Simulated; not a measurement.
## Molecular dynamics of H₃ClO

Input:

```yaml
accuracy: low
crystal:
  lattice:
    - [-4.78187, -2.760814, 3.483194]
    - [4.78187, -2.760814, 3.483194]
    - [0.0, 5.521628, 3.483194]
  atoms:
    - { symbol: H, position: [0.2967664, 0.4725667, 0.4725667] }
    - { symbol: H, position: [0.4725667, 0.2967664, 0.4725667] }
    - { symbol: H, position: [0.4725667, 0.4725667, 0.2967664] }
    - { symbol: Cl, position: [0.015315, 0.015315, 0.015315] }
    - { symbol: O, position: [0.4467862, 0.4467862, 0.4467862] }
    - { symbol: H, position: [0.7967664, 0.9725667, 0.4725667] }
    - { symbol: H, position: [0.9725667, 0.7967664, 0.4725667] }
    - { symbol: H, position: [0.9725667, 0.9725667, 0.2967664] }
    - { symbol: Cl, position: [0.515315, 0.515315, 0.015315] }
    - { symbol: O, position: [0.9467862, 0.9467862, 0.4467862] }
    - { symbol: H, position: [0.7967664, 0.4725667, 0.9725667] }
    - { symbol: H, position: [0.9725667, 0.2967664, 0.9725667] }
    - { symbol: H, position: [0.9725667, 0.4725667, 0.7967664] }
    - { symbol: Cl, position: [0.515315, 0.015315, 0.515315] }
    - { symbol: O, position: [0.9467862, 0.4467862, 0.9467862] }
    - { symbol: H, position: [0.2967664, 0.9725667, 0.9725667] }
    - { symbol: H, position: [0.4725667, 0.7967664, 0.9725667] }
    - { symbol: H, position: [0.4725667, 0.9725667, 0.7967664] }
    - { symbol: Cl, position: [0.015315, 0.515315, 0.515315] }
    - { symbol: O, position: [0.4467862, 0.9467862, 0.9467862] }
basis:
  ecutwfc: 420.0
kpoints:
  mp_grid: { grid: [2, 2, 2] }
hamiltonian:
  xc: pbe
scf:
  occupations: { method: fermi_dirac, width: 0.05 }
  lower_state_search: "off"
md:
  timestep: 0.5
  n_steps: 170
  ensemble: npt_langevin
  temperature: 700.0
  initial_velocities: maxwell_boltzmann
  seed: 675377
  friction: 0.01
  pressure: 1.0
  fix_cell: []
```

Command:

```bash
$ dft run input.yaml --threads 1 --pin off --max-ram 3072MiB --backend cpu --events-out ev --progress --plain --runs-dir out
```

It starts from a structure without forces on its atoms.

Output, in part (step lines):

```
md step     0: t =     0.00 fs  T =   665.0 K  F+E_penalty+E_count = -6786.09871512 eV  E_kin = 1.719158 eV  conserved = -6782.99648659 eV  P_inst = 0.7794 GPa  V = 275.9077 Å³  selection 1  (8 SCF iters)
md step     1: t =     0.50 fs  T =   658.8 K  F+E_penalty+E_count = -6786.07071314 eV  E_kin = 1.703231 eV  conserved = -6782.99633311 eV  P_inst = 0.9041 GPa  V = 275.9131 Å³  selection 1  (8 SCF iters)
md step     2: t =     1.00 fs  T =   626.4 K  F+E_penalty+E_count = -6785.99427968 eV  E_kin = 1.619419 eV  conserved = -6782.99515868 eV  P_inst = 0.9951 GPa  V = 275.9356 Å³  selection 1  (8 SCF iters)
md step     3: t =     1.50 fs  T =   581.0 K  F+E_penalty+E_count = -6785.88944367 eV  E_kin = 1.502020 eV  conserved = -6782.99333215 eV  P_inst = 1.0171 GPa  V = 275.9648 Å³  selection 1  (7 SCF iters)
md step     4: t =     2.00 fs  T =   549.8 K  F+E_penalty+E_count = -6785.77982204 eV  E_kin = 1.421378 eV  conserved = -6782.99212654 eV  P_inst = 0.9993 GPa  V = 275.9809 Å³  selection 1  (7 SCF iters)
md step     5: t =     2.50 fs  T =   520.5 K  F+E_penalty+E_count = -6785.68338265 eV  E_kin = 1.345690 eV  conserved = -6782.99131568 eV  P_inst = 0.9085 GPa  V = 275.9826 Å³  selection 1  (5 SCF iters)
md step     6: t =     3.00 fs  T =   487.8 K  F+E_penalty+E_count = -6785.61342084 eV  E_kin = 1.261147 eV  conserved = -6782.99120944 eV  P_inst = 0.7213 GPa  V = 275.9777 Å³  selection 1  (6 SCF iters)
md step     7: t =     3.50 fs  T =   500.1 K  F+E_penalty+E_count = -6785.56933534 eV  E_kin = 1.292934 eV  conserved = -6782.99185394 eV  P_inst = 0.4898 GPa  V = 275.9781 Å³  selection 1  (5 SCF iters)
[... lines left out ...]
```

The steps, from the saved trajectory:

```json
{"time (fs)": "0.0", "T (K)": "665", "potential energy less start (eV)": "0.000", "conserved less start (meV/atom)": "0.00", "P (GPa)": "0.8", "volume (Å³)": "275.9"}
{"time (fs)": "2.5", "T (K)": "521", "potential energy less start (eV)": "0.415", "conserved less start (meV/atom)": "0.26", "P (GPa)": "0.9", "volume (Å³)": "276.0"}
{"time (fs)": "5.0", "T (K)": "510", "potential energy less start (eV)": "0.595", "conserved less start (meV/atom)": "0.11", "P (GPa)": "-0.5", "volume (Å³)": "276.0"}
{"time (fs)": "7.5", "T (K)": "478", "potential energy less start (eV)": "0.823", "conserved less start (meV/atom)": "0.11", "P (GPa)": "-0.4", "volume (Å³)": "275.9"}
{"time (fs)": "10.0", "T (K)": "413", "potential energy less start (eV)": "1.010", "conserved less start (meV/atom)": "0.19", "P (GPa)": "1.3", "volume (Å³)": "275.6"}
{"time (fs)": "12.5", "T (K)": "399", "potential energy less start (eV)": "1.028", "conserved less start (meV/atom)": "0.08", "P (GPa)": "1.3", "volume (Å³)": "275.4"}
{"time (fs)": "15.0", "T (K)": "339", "potential energy less start (eV)": "1.298", "conserved less start (meV/atom)": "0.26", "P (GPa)": "0.5", "volume (Å³)": "275.2"}
{"time (fs)": "17.5", "T (K)": "473", "potential energy less start (eV)": "1.067", "conserved less start (meV/atom)": "0.05", "P (GPa)": "-0.2", "volume (Å³)": "275.2"}
{"time (fs)": "20.0", "T (K)": "491", "potential energy less start (eV)": "1.073", "conserved less start (meV/atom)": "0.19", "P (GPa)": "1.1", "volume (Å³)": "275.1"}
{"time (fs)": "22.5", "T (K)": "565", "potential energy less start (eV)": "0.868", "conserved less start (meV/atom)": "0.02", "P (GPa)": "1.9", "volume (Å³)": "275.5"}
{"time (fs)": "25.0", "T (K)": "516", "potential energy less start (eV)": "1.099", "conserved less start (meV/atom)": "0.13", "P (GPa)": "2.0", "volume (Å³)": "275.8"}
{"time (fs)": "27.5", "T (K)": "544", "potential energy less start (eV)": "1.126", "conserved less start (meV/atom)": "0.10", "P (GPa)": "1.0", "volume (Å³)": "276.1"}
{"time (fs)": "30.0", "T (K)": "551", "potential energy less start (eV)": "1.084", "conserved less start (meV/atom)": "0.09", "P (GPa)": "0.7", "volume (Å³)": "276.4"}
{"time (fs)": "32.5", "T (K)": "639", "potential energy less start (eV)": "0.988", "conserved less start (meV/atom)": "-0.01", "P (GPa)": "1.1", "volume (Å³)": "277.0"}
{"time (fs)": "35.0", "T (K)": "541", "potential energy less start (eV)": "1.219", "conserved less start (meV/atom)": "-0.01", "P (GPa)": "1.7", "volume (Å³)": "277.5"}
{"time (fs)": "37.5", "T (K)": "409", "potential energy less start (eV)": "1.563", "conserved less start (meV/atom)": "0.16", "P (GPa)": "1.1", "volume (Å³)": "277.6"}
{"time (fs)": "40.0", "T (K)": "510", "potential energy less start (eV)": "1.429", "conserved less start (meV/atom)": "0.00", "P (GPa)": "0.2", "volume (Å³)": "277.5"}
{"time (fs)": "42.5", "T (K)": "381", "potential energy less start (eV)": "1.781", "conserved less start (meV/atom)": "0.18", "P (GPa)": "1.1", "volume (Å³)": "277.0"}
{"time (fs)": "45.0", "T (K)": "495", "potential energy less start (eV)": "1.495", "conserved less start (meV/atom)": "-0.09", "P (GPa)": "1.2", "volume (Å³)": "276.6"}
{"time (fs)": "47.5", "T (K)": "481", "potential energy less start (eV)": "1.561", "conserved less start (meV/atom)": "0.10", "P (GPa)": "1.1", "volume (Å³)": "276.2"}
{"time (fs)": "50.0", "T (K)": "537", "potential energy less start (eV)": "1.443", "conserved less start (meV/atom)": "0.05", "P (GPa)": "0.8", "volume (Å³)": "276.0"}
{"time (fs)": "52.5", "T (K)": "640", "potential energy less start (eV)": "1.191", "conserved less start (meV/atom)": "0.00", "P (GPa)": "0.9", "volume (Å³)": "275.9"}
{"time (fs)": "55.0", "T (K)": "661", "potential energy less start (eV)": "1.090", "conserved less start (meV/atom)": "0.00", "P (GPa)": "0.9", "volume (Å³)": "276.0"}
{"time (fs)": "57.5", "T (K)": "612", "potential energy less start (eV)": "1.124", "conserved less start (meV/atom)": "0.06", "P (GPa)": "0.4", "volume (Å³)": "276.0"}
{"time (fs)": "60.0", "T (K)": "529", "potential energy less start (eV)": "1.313", "conserved less start (meV/atom)": "0.06", "P (GPa)": "0.3", "volume (Å³)": "275.9"}
{"time (fs)": "62.5", "T (K)": "488", "potential energy less start (eV)": "1.443", "conserved less start (meV/atom)": "0.05", "P (GPa)": "0.3", "volume (Å³)": "275.7"}
{"time (fs)": "65.0", "T (K)": "432", "potential energy less start (eV)": "1.533", "conserved less start (meV/atom)": "0.09", "P (GPa)": "0.6", "volume (Å³)": "275.5"}
{"time (fs)": "67.5", "T (K)": "421", "potential energy less start (eV)": "1.498", "conserved less start (meV/atom)": "0.04", "P (GPa)": "1.1", "volume (Å³)": "274.9"}
{"time (fs)": "70.0", "T (K)": "412", "potential energy less start (eV)": "1.498", "conserved less start (meV/atom)": "0.04", "P (GPa)": "0.9", "volume (Å³)": "274.3"}
{"time (fs)": "72.5", "T (K)": "479", "potential energy less start (eV)": "1.404", "conserved less start (meV/atom)": "0.03", "P (GPa)": "-0.3", "volume (Å³)": "273.8"}
{"time (fs)": "75.0", "T (K)": "421", "potential energy less start (eV)": "1.457", "conserved less start (meV/atom)": "0.07", "P (GPa)": "-0.4", "volume (Å³)": "273.2"}
{"time (fs)": "77.5", "T (K)": "487", "potential energy less start (eV)": "1.297", "conserved less start (meV/atom)": "0.10", "P (GPa)": "0.1", "volume (Å³)": "272.5"}
{"time (fs)": "80.0", "T (K)": "582", "potential energy less start (eV)": "1.053", "conserved less start (meV/atom)": "-0.06", "P (GPa)": "0.9", "volume (Å³)": "271.7"}
{"time (fs)": "82.5", "T (K)": "485", "potential energy less start (eV)": "1.186", "conserved less start (meV/atom)": "0.12", "P (GPa)": "0.9", "volume (Å³)": "270.8"}
{"time (fs)": "85.0", "T (K)": "529", "potential energy less start (eV)": "1.085", "conserved less start (meV/atom)": "0.01", "P (GPa)": "0.0", "volume (Å³)": "270.0"}
```

The run went to its last step. The conserved energy stayed within 0.27 meV per atom of its start (net change 0.0083 meV per atom), so the integration is sound. The mean temperature of the second half is 27 % below the set value. A run of 0.085 ps of so small a system gives no equilibrium averages. Limits of this set-up: low accuracy level. The cell's volume went from 276 to 270 Å³.

Mean squared displacements from the first frame to the last, about the centre of mass, the cell's change included: H 0.14 Å², Cl 0.12 Å², O 0.13 Å².

Last frame:

```xyz
20
Lattice="-4.1946 -2.7566 3.3193 4.7774 -3.0226 3.9086 0.0611 5.5938 3.4670" Properties=species:S:1:pos:R:3
H 1.304 0.376 4.588
H -0.173 0.398 5.073
H 0.629 -0.975 4.742
Cl 0.181 -0.094 0.207
O 0.691 -0.057 5.242
H 1.563 -2.673 8.170
H -0.135 -2.652 7.932
H 0.723 -4.136 8.008
Cl 0.436 -2.813 3.663
O 0.632 -3.198 8.371
H -1.046 1.928 7.969
H -2.683 1.659 7.972
H -1.628 0.272 7.941
Cl -1.666 1.292 4.117
O -1.790 1.263 8.306
H 3.533 1.644 8.226
H 1.842 1.732 8.148
H 2.580 0.079 8.473
Cl 2.572 1.558 3.540
O 2.618 1.106 8.429
```

Time of the run: 11 min on 1 thread of Intel(R) Xeon(R) Platinum 8375C CPU @ 2.90GHz (Ice Lake) (shared host), peak memory 0.58 GiB.
